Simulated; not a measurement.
# Ga: a listed cell, distorted in several ways

Aim: see how energy, forces, stress and gap of Ga answer to moves of single atoms, further strains and shifts, swapped elements, other functionals. Nothing is relaxed unless a step says so.

Computed with an electronic-structure code (DFT PBE, scalar-relativistic, plane waves, PAW, unless a step's input says otherwise).

1 further run of the same task is left out (set aside as unsound or not needed).

## (1) Starting point

Symmetry: C2/c, No. 15, monoclinic system. Conventional cell: a = 2.766 Å, b = 8.053 Å, c = 3.332 Å, α = 90.00°, β = 92.02°, γ = 90.00°. Around Ga (site symmetry 2) lie 8 Ga at 2.69 to 2.92 Å.

Coordinates:

```cif
data_structure
_symmetry_space_group_name_H-M 'C2/c'
_symmetry_Int_Tables_number 15
_cell_length_a 2.7660
_cell_length_b 8.0530
_cell_length_c 3.3320
_cell_angle_alpha 90.000
_cell_angle_beta 92.020
_cell_angle_gamma 90.000
_cell_volume 74.17
loop_
_atom_site_label
_atom_site_type_symbol
_atom_site_symmetry_multiplicity
_atom_site_Wyckoff_symbol
_atom_site_fract_x
_atom_site_fract_y
_atom_site_fract_z
_atom_site_occupancy
Ga1 Ga 4 e 0.50000 0.63100 0.25000 1
```

The structure comes from the Crystallography Open Database.

## (2) Functional and cell changed: r2SCAN

Against the listed cell: strain xx, yy, zz, yz, xz, xy = +5.0, +4.2, -1.4, +0.0, +1.4, +0.0 %; atoms moved by 0.25 Å root mean square, at most 0.25 Å.

input.yaml reads:

```yaml
crystal:
  lattice:
    - [1.45162446, -4.194847965, 0.01976307]
    - [1.45162446, 4.194847965, 0.01976307]
    - [-0.0756931693, 0.0, 3.2807002391]
  atoms:
    - { symbol: Ga, position: [0.9000443313, 0.0999556687, 0.25] }
    - { symbol: Ga, position: [0.0999556687, 0.9000443313, 0.75] }
basis:
  ecutwfc: 500
kpoints:
  mp_grid: { grid: [16, 16, 12] }
hamiltonian:
  xc: r2scan
scf:
  occupations: { method: gaussian, width: 0.1 }
output:
  forces: true
  stress: true
  eigenvalues: true
```

Output, cut to the lines that bear on the results:

```text
Warning: RAYON_NUM_THREADS=1 ignored (pool sized by the plan → 1); use --threads N
[...]
Pseudopotentials: kind: paw
Pseudopotential: Ga, paw, valence charge 13, recommended cutoff 500 eV (meta_gga), Ga.paw
Functional definition: r2SCAN
[...]
Crystal: 2 atoms, lattice volume = 39.967 Å³
Basis set: ecut = 500 eV, 989 PW (Γ), exchange–correlation on 144×144×96 points (64 copies of the dense FFT grid, shifted against one another)
Bands: 17, of which v1, the nominal top of the filled ones, is band 13 counted from 1 (12 counted from 0)
Symmetry: 4 space group operations
Space group: C2/c (ITA 15), of the structure as read, at distance tolerance 3.4e-5 Å
k-points: 826 of 3072
[...]
SCF iter   1: F=—  HF=-7579.595622 eV  |F-HF|=—  |Δ(HF+E_count)|=         —  Δρ=9.54e-3  dr2=1.63e-2  dr2_τ=1.93e-3  ethr=1.77e-3  ⟨swp⟩=5.1  Hψ=66931  notcnv=0
[...]
SCF iter   7: F=-7579.608351 eV  HF=-7579.608351 eV  |F-HF|=6.12e-9  |Δ(HF+E_count)|=   2.52e-7  Δρ=3.96e-6  dr2=5.69e-9  dr2_τ=8.49e-11  ethr=3.85e-10  ⟨swp⟩=5.5  Hψ=64033  notcnv=0
[...]
SCF converged after 7 iterations
Free energy (F): -7579.608351 eV
[...]
E sigma→0 (E₀):  -7579.606347 eV
Entropy (-TS):   -0.004007 eV (-2.004 meV/atom)
Fermi energy:    8.733365 eV
[...]
--- Forces (eV/Å), atoms counted from 1 ---
  atom   1  Ga     0.00000000     2.72535173    -0.00000000
  atom   2  Ga    -0.00000000    -2.72535173     0.00000000
[...]
--- Stress (GPa, compression-positive) ---
       -6.990721       0.000000      -0.465145
        0.000000       8.559280       0.000000
       -0.465145       0.000000      11.514317
  P = ⅓ Tr σ = 4.3610 GPa (43.610 kbar)
--- Band table (eV; the first three rows and the last of 826) ---
  k-point 0: bands = ["-7.2797", "-7.1448", "-7.0916", "-6.7743", "-6.7738", "-6.7636", "-6.5936", "-6.5754", "-6.5308", "-6.3415", "-2.7610", "6.7461", "6.8590", "11.0012", "15.0997", "16.4810", "19.2973"]
[...]
```

Wall time 57 s (1 thread of an Arm CPU, shared host); peak memory 0.91 GiB.

## (3) A distortion that keeps the symmetry

What differs from the listed cell: strain xx, yy, zz, yz, xz, xy = +1.8, +8.6, -2.5, +0.0, -0.9, +0.0 %; atoms moved by 0.15 Å root mean square, at most 0.15 Å.

input.yaml reads:

```yaml
crystal:
  lattice:
    - [1.40804613, -4.37447013, -0.01261296]
    - [1.40804613, 4.37447013, -0.01261296]
    - [-0.1499459811, 0.0, 3.2468871122]
  atoms:
    - { symbol: Ga, position: [0.8503734012, 0.1496265988, 0.25] }
    - { symbol: Ga, position: [0.1496265988, 0.8503734012, 0.75] }
basis:
  ecutwfc: 420
kpoints:
  mp_grid: { grid: [16, 16, 12] }
hamiltonian:
  xc: pbe
scf:
  occupations: { method: gaussian, width: 0.1 }
output:
  forces: true
  stress: true
  eigenvalues: true
  populations: true
```

Output, cut to the lines that bear on the results:

```text
Warning: RAYON_NUM_THREADS=1 ignored (pool sized by the plan → 1); use --threads N
[...]
[... 1 set-up line as earlier in the session ...]
Pseudopotential: Ga, paw, valence charge 13, recommended cutoff 420 eV (normal), Ga.paw
Functional definition: PBE
[...]
Crystal: 2 atoms, lattice volume = 39.982 Å³
Basis set: ecut = 420 eV, 797 PW (Γ), exchange–correlation on 64×64×48 points (8 copies of the dense FFT grid, shifted against one another)
Bands: 17, of which v1, the nominal top of the filled ones, is band 13 counted from 1 (12 counted from 0)
[... 2 set-up lines as earlier in the session ...]
k-points: 826 of 3072
[...]
SCF iter   1: F=—  HF=-7565.860266 eV  |F-HF|=—  |Δ(HF+E_count)|=         —  Δρ=1.14e-3  dr2=3.69e-4  ethr=1.77e-3  ⟨swp⟩=5.2  Hψ=62735  notcnv=0
[...]
SCF iter   6: F=-7565.859876 eV  HF=-7565.859876 eV  |F-HF|=1.30e-7  |Δ(HF+E_count)|=   4.13e-7  Δρ=1.78e-5  dr2=8.39e-8  ethr=3.85e-10  ⟨swp⟩=3.3  Hψ=57047  notcnv=0
[...]
SCF converged after 6 iterations
Free energy (F): -7565.859876 eV
[...]
E sigma→0 (E₀):  -7565.858152 eV
Entropy (-TS):   -0.003448 eV (-1.724 meV/atom)
Fermi energy:    8.935718 eV
[...]
--- Forces (eV/Å), atoms counted from 1 ---
  atom   1  Ga     0.00000000    -0.87129082    -0.00000000
  atom   2  Ga    -0.00000000     0.87129082     0.00000000
[...]
--- Stress (GPa, compression-positive) ---
        1.759112       0.000000       0.217225
        0.000000      -1.300825      -0.000000
        0.217225      -0.000000       0.226308
  P = ⅓ Tr σ = 0.2282 GPa (2.282 kbar)
--- Band table (eV; the first three rows and the last of 826) ---
  k-point 0: bands = ["-6.2193", "-6.1333", "-6.1220", "-6.0752", "-5.9378", "-5.9271", "-5.8689", "-5.8097", "-5.8013", "-5.7591", "-2.0172", "6.1704", "6.7010", "11.5230", "15.0478", "17.1020", "18.8792"]
[...]
--- Löwdin populations: 2 sites ---
  site symbol       q [e]
     0     Ga     12.9798
     1     Ga     12.9798
  spilling = 0.001555 (of n_electrons = 26.000000)
```

Run time: 34 s. Hardware: 1 thread of an Arm CPU, shared host; peak memory 0.66 GiB.

Per atom:

| atom | Löwdin electrons |
| --- | --- |
| Ga1 | 12.98 |
| Ga2 | 12.98 |

## (4) A single atom displaced

Against the listed cell: atom 2 (Ga) moved by 0.15 Å.

input.yaml reads:

```yaml
crystal:
  lattice:
    - [1.383, -4.0265, 0.0]
    - [1.383, 4.0265, 0.0]
    - [-0.11745, 0.0, 3.32993]
  atoms:
    - { symbol: Ga, position: [0.869, 0.131, 0.25] }
    - { symbol: Ga, position: [0.1329127447, 0.8709127447, 0.795045992] }
basis:
  ecutwfc: 420
kpoints:
  mp_grid: { grid: [16, 16, 12] }
hamiltonian:
  xc: pbe
scf:
  occupations: { method: gaussian, width: 0.1 }
output:
  forces: true
  stress: true
  eigenvalues: true
```

Output, cut to the lines that bear on the results:

```text
Warning: RAYON_NUM_THREADS=1 ignored (pool sized by the plan → 1); use --threads N
[...]
[... 3 set-up lines as earlier in the session ...]
[...]
Crystal: 2 atoms, lattice volume = 37.086 Å³
Basis set: ecut = 420 eV, 721 PW (Γ), exchange–correlation on 60×60×48 points (8 copies of the dense FFT grid, shifted against one another)
Bands: 17, of which v1, the nominal top of the filled ones, is band 13 counted from 1 (12 counted from 0)
Symmetry: 2 space group operations
Space group: P-1 (ITA 2), of the structure as read, at distance tolerance 3.3e-5 Å
k-points: 1540 of 3072
[...]
SCF iter   1: F=—  HF=-7565.978167 eV  |F-HF|=—  |Δ(HF+E_count)|=         —  Δρ=1.18e-3  dr2=6.37e-4  ethr=1.77e-3  ⟨swp⟩=5.1  Hψ=120743  notcnv=0
[...]
SCF iter   7: F=-7565.977605 eV  HF=-7565.977605 eV  |F-HF|=5.19e-10  |Δ(HF+E_count)|=   8.31e-8  Δρ=2.46e-6  dr2=2.04e-9  ethr=3.85e-10  ⟨swp⟩=4.6  Hψ=98498  notcnv=0
[...]
SCF converged after 7 iterations
Free energy (F): -7565.977605 eV
[...]
E sigma→0 (E₀):  -7565.975956 eV
Entropy (-TS):   -0.003297 eV (-1.649 meV/atom)
Fermi energy:    9.945204 eV
[...]
--- Forces (eV/Å), atoms counted from 1 ---
  atom   1  Ga     0.00748728     0.20974591     0.27164719
  atom   2  Ga    -0.00748728    -0.20974591    -0.27164719
[...]
--- Stress (GPa, compression-positive) ---
        1.587419      -0.205417       0.063235
       -0.205417       2.695595       0.633284
        0.063235       0.633284       1.795961
  P = ⅓ Tr σ = 2.0263 GPa (20.263 kbar)
--- Band table (eV; the first three rows and the last of 1540) ---
  k-point 0: bands = ["-5.2645", "-5.2391", "-5.1868", "-5.1805", "-4.9353", "-4.9027", "-4.8756", "-4.8636", "-4.8453", "-4.7247", "-1.3445", "7.7851", "8.2827", "11.5834", "15.1986", "19.5714", "20.2057"]
[...]
```

It took 41 s on 1 thread of an Arm CPU, shared host; peak memory 0.98 GiB.

## (5) One element swapped, cell strained: Ga → Sc, first probe

Against the listed cell: Sc takes all sites of Ga, and lengths are scaled by 1.236 as a first guess of the size; strain xx, yy, zz, yz, xz, xy = -0.2, -0.2, -0.2, +0.0, +0.0, +0.0 %.

input.yaml reads:

```yaml
crystal:
  lattice:
    - [1.7056494563, -4.9658695124, 0.0]
    - [1.7056494563, 4.9658695124, 0.0]
    - [-0.1448507076, 0.0, 4.1067919696]
  atoms:
    - { symbol: Sc, position: [0.869, 0.131, 0.25] }
    - { symbol: Sc, position: [0.131, 0.869, 0.75] }
basis:
  ecutwfc: 420
kpoints:
  mp_grid: { grid: [6, 6, 4] }
hamiltonian:
  xc: pbe
scf:
  occupations: { method: gaussian, width: 0.1 }
output:
  forces: true
  stress: true
  eigenvalues: true
```

Output, cut to the lines that bear on the results:

```text
[...]
SCF converged after 6 iterations
Free energy (F): -4270.300376 eV
[...]
E sigma→0 (E₀):  -4270.282210 eV
Entropy (-TS):   -0.036333 eV (-18.167 meV/atom)
Fermi energy:    5.853789 eV
[...]
--- Forces (eV/Å), atoms counted from 1 ---
  atom   1  Sc     0.00000000     0.69902429    -0.00000000
  atom   2  Sc     0.00000000    -0.69902429     0.00000000
[...]
--- Stress (GPa, compression-positive) ---
       -7.528979       0.000000       0.136420
        0.000000      -6.544390       0.000000
        0.136421       0.000000     -10.919421
  P = ⅓ Tr σ = -8.3309 GPa (-83.309 kbar)
--- Band table (eV; the first three rows and the last of 47) ---
  k-point 0: bands = ["-44.4041", "-44.3767", "-23.0716", "-23.0305", "-22.9346", "-22.9128", "-22.8924", "-22.8826", "1.4941", "4.9906", "5.7153", "6.1600", "6.3217", "7.4972", "7.8172"]
[...]
```

Wall time 1.9 s (1 thread of an Arm CPU, shared host); peak memory 0.34 GiB.

## (6) Substitution of an element, cell strained: Ga → Sc

input.yaml: that of step 5 with these lines changed.

```diff
@@ -11,3 +11,3 @@
 kpoints:
-  mp_grid: { grid: [6, 6, 4] }
+  mp_grid: { grid: [14, 14, 10] }
 hamiltonian:
@@ -20 +20,2 @@
   eigenvalues: true
+  populations: true
```

Output, cut to the lines that bear on the results:

```text
Warning: RAYON_NUM_THREADS=1 ignored (pool sized by the plan → 1); use --threads N
[...]
[... 1 set-up line as earlier in the session ...]
Pseudopotential: Sc, paw, valence charge 11, recommended cutoff 420 eV (normal), Sc.paw
[... 1 set-up line as earlier in the session ...]
[...]
Crystal: 2 atoms, lattice volume = 69.569 Å³
Basis set: ecut = 420 eV, 1355 PW (Γ), exchange–correlation on 72×72×60 points (8 copies of the dense FFT grid, shifted against one another)
Bands: 15, of which v1, the nominal top of the filled ones, is band 11 counted from 1 (10 counted from 0)
[... 1 set-up line as earlier in the session ...]
Space group: C2/c (ITA 15), of the structure as read, at distance tolerance 4.1e-5 Å
k-points: 534 of 1960
[...]
SCF iter   1: F=—  HF=-4270.312694 eV  |F-HF|=—  |Δ(HF+E_count)|=         —  Δρ=3.30e-3  dr2=5.40e-3  ethr=1.77e-3  ⟨swp⟩=3.0  Hψ=31309  notcnv=0
[...]
SCF iter   6: F=-4270.312233 eV  HF=-4270.312233 eV  |F-HF|=1.90e-10  |Δ(HF+E_count)|=   1.63e-8  Δρ=3.80e-6  dr2=1.25e-8  ethr=4.14e-10  ⟨swp⟩=2.1  Hψ=29464  notcnv=0
[...]
SCF converged after 6 iterations
Free energy (F): -4270.312233 eV
[...]
E sigma→0 (E₀):  -4270.296917 eV
Entropy (-TS):   -0.030633 eV (-15.316 meV/atom)
Fermi energy:    5.848624 eV
[...]
--- Forces (eV/Å), atoms counted from 1 ---
  atom   1  Sc     0.00000000     0.70819403    -0.00000000
  atom   2  Sc     0.00000000    -0.70819403     0.00000000
[...]
--- Stress (GPa, compression-positive) ---
       -7.476767       0.000000       0.114960
        0.000000      -6.764294       0.000000
        0.114960       0.000000     -10.822625
  P = ⅓ Tr σ = -8.3546 GPa (-83.546 kbar)
--- Band table (eV; the first three rows and the last of 534) ---
  k-point 0: bands = ["-44.4148", "-44.3875", "-23.0832", "-23.0397", "-22.9439", "-22.9245", "-22.9017", "-22.8920", "1.4932", "4.9879", "5.7090", "6.1537", "6.3158", "7.4954", "7.8091"]
[...]
--- Löwdin populations: 2 sites ---
  site symbol       q [e]
     0     Sc     10.7991
     1     Sc     10.7991
  spilling = 0.018265 (of n_electrons = 22.000000)
```

Wall time 24 s (1 thread of an Arm CPU, shared host); peak memory 0.68 GiB.

Site by site:

| atom | Löwdin electrons |
| --- | --- |
| Sc1 | 10.80 |
| Sc2 | 10.80 |

The Löwdin counts miss 0.40 of the 22 electrons, which the atomic orbitals do not span, so they are no charges.

## (7) Summary of results

| step | case | energy (meV/atom) | pressure (GPa) | largest force (eV/Å) | gap on the mesh (eV) |
| --- | --- | --- | --- | --- | --- |
| 2 | functional and cell changed: r2SCAN | n/a | 4.4 | 2.73 | 0.00 |
| 3 | a distortion that keeps the symmetry | +0.0 | 0.2 | 0.87 | 0.00 |
| 4 | a single atom displaced | -58.9 | 2.0 | 0.34 | 0.00 |
| 6 | substitution of an element, cell strained: Ga → Sc | n/a | -8.4 | 0.71 | 0.00 |

Energies are counted from step 3, with the smearing taken to zero. Other atoms or functionals have another zero of energy (n/a). A gap of 0.00 means none on the mesh at this level.

**Reading.** Among the distorted cells of the listed formula and level the largest force, 0.87 eV/Å, comes in step 3, shared by 2 atoms. The distorted cells of the listed formula and level show no gap on the mesh.
